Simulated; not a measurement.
**GeH+ (singlet): inputs that go wrong at distance Ge1–H2 = 4.317 Å**

3 inputs are run for GeH+ (singlet) as typed; the log has to tell whether the result can be used and what must change.

Method: the settings change from run to run; program: unnamed code, Gaussian basis.

21 further runs of the same task are left out: 15 that didn't finish, 6 set aside as unsound or not needed.

### Step 1. What is computed

The geometry derives from a PBE0/def2-TZVP stationary point (not a proven minimum). One bond is set to the value named and the two fragments are kept rigid. No spin-orbit coupling is included. 

2 atoms, charge 1, spin multiplicity 1.

Atoms are counted from 1 here; the program's logs count them from 0.

No contacts short enough for the rule that draws bonds.

### Step 2. Attempt 1

in.yaml reads:

```yaml
crystal:
  periodic: [false, false, false]
  atoms:
    - {symbol: Ge, position_ang: [0.000000, 0.000000, 0.000000]}
    - {symbol: H, position_ang: [0.000000, 0.000000, 4.317000]}
basis:
  gaussian: {orbitals: "6-31G*", point_charges: [{charge: 1.00, position_ang: [3.556, -0.621, 0.892]}]}
total_charge: 1
hamiltonian: {pseudopotentials: {relativity: scalar}}
correlation: {active_space: {window: {electrons: 2, orbitals: 2}, fixed_orbitals: true, states: [{multiplicity: 1, weights: [0.5, 0.5, 0.5, 1]}, {multiplicity: 3, weights: [1]}], root: 0}}
scf: {lower_state_search: light}
output: {forces: true}
```

On the command line:

```
dft run in.yaml --threads 1 --pin off --events-out ev --progress --plain --max-ram 2393MiB
```

What it wrote:

```text
Functional definition: HF
  name "HF"
  cite "Fock, Z. Phys. 61, 126 (1930) doi:10.1007/BF01340294"
  parent pbe
  exchange = exact_x
  correlation = 0
530 factors; integrals over basis functions are off by at most 3.8e-8 eV
mean field evaluation 1: about -56935.4435 eV, gradient 1.4e1 eV
mean field evaluation 2: about -56935.4435 eV, gradient 1.4e1 eV
mean field evaluation 4: about -56936.6190 eV, gradient 2.7e0 eV
mean field evaluation 8: about -56936.7213 eV, gradient 2.6e-1 eV
mean field evaluation 16: about -56935.7020 eV, gradient 6.5e0 eV
mean field evaluation 32: about -56933.1836 eV, gradient 2.1e1 eV
mean field evaluation 64: about -56936.3086 eV, gradient 9.2e-1 eV
mean field -56936.73899223 eV, -2092.3865648567 hartree, gradient 3.0e-6 eV, S^2 0.000000; 9 other end points of the search recorded, 0 dependent functions left out
reference -56936.73899223 eV, -2092.3865648567 hartree; 16, 16 occupied and 21, 21 virtual orbitals, 530 factors
Error: 4 states are sought, and the space of determinants holds 3 states of this symmetry and spin
```

Wall time 0.78 s (1 thread of Arm Neoverse V1, shared host).

Diagnosis: The run stopped with an error. It says: «4 states are sought, and the space of determinants holds 3 states of this symmetry and spin». Cure: ask for fewer states or enlarge the space.

### Step 3. Attempt 2

in.yaml reads:

```yaml
crystal:
  periodic: [false, false, false]
  atoms:
    - {symbol: Ge, position_ang: [0.000000, 0.000000, 0.000000]}
    - {symbol: H, position_ang: [0.000000, 0.000000, 4.317000]}
basis:
  gaussian: {orbitals: "6-31G*"}
total_charge: 1
correlation: {method: sc_nevpt2, electrons: valence, active_space: {window: {electrons: 10, orbitals: 6}}}
charge: 1
output: {forces: true}
```

Launched as before.

What it wrote:

```text
Error: YAML parse error: error: line 10 column 1: unknown field `charge`, expected one of crystal, accuracy, basis, kpoints, hamiltonian, magnetization, projection, total_charge, correlation, batch, efield, external_charges, scf, relax, neb, saddle, md, ramp, phonons, dielectric, real_time, elastic, magnetic_configurations, gw, evaluate, workflow, output, checkpoint, execution
  --> <input>:10:1
   |
 8 | total_charge: 1
 9 | correlation: {method: sc_nevpt2, electrons: valence, active_space…
10 | charge: 1
   | ^ unknown field `charge`, expected one of crystal, accuracy, basis, kpoints, hamiltonian, magnetization, projection, total_charge, correlation, batch, efield, external_charges, scf, relax, neb, saddle, md, ramp, phonons, dielectric, real_time, elastic, magnetic_configurations, gw, evaluate, workflow, output, checkpoint, execution
11 | output: {forces: true}
   |
```

Run time: 0.03 s. Hardware: 1 thread of Arm Neoverse V1, shared host.

What is wrong: The run was refused. The input holds a key that the program doesn't read here. To mend it, remove it or spell it as the reference does.

### Step 4. Attempt 3

in.yaml reads:

```yaml
crystal:
  periodic: [false, false, false]
  atoms:
    - {symbol: Ge, position_ang: [0.000000, 0.000000, 0.000000]}
    - {symbol: H, position_ang: [0.000000, 0.000000, 4.317000]}
basis:
  gaussian: {orbitals: 6-31G}
total_charge: 1
magnetization: {spin_polarized: true, initial_magnetization: 1}
correlation: {method: ccsdtq, electrons: outside_noble_gas}
output: {forces: true}
```

Same command.

What it wrote:

```text
Error: a molecule whose nuclei and cores have a total charge of 33 cannot have a net charge of 1 together with 1 unpaired electrons
```

Wall time 0.03 s (1 thread of Arm Neoverse V1, shared host).

**Diagnosis.** The run was refused. The number of unpaired electrons doesn't fit the electron count. To mend it, make charge and initial_magnetization agree.

### Step 5. How the runs ended

```
attempt                level                ended                                                                                        cause    time
      1    CASCI(2,2)/6-31G*  stopped by an error  4 states are sought, and the space of determinants holds 3 states of this symmetry and spin  0.78 s
      2  NEVPT2(10,6)/6-31G*              refused                                     the input holds a key that the program doesn't read here  0.03 s
      3  CCSDTQ on UHF/6-31G              refused                              the number of unpaired electrons doesn't fit the electron count  0.03 s
```

1 stopped by an error, 2 refused.
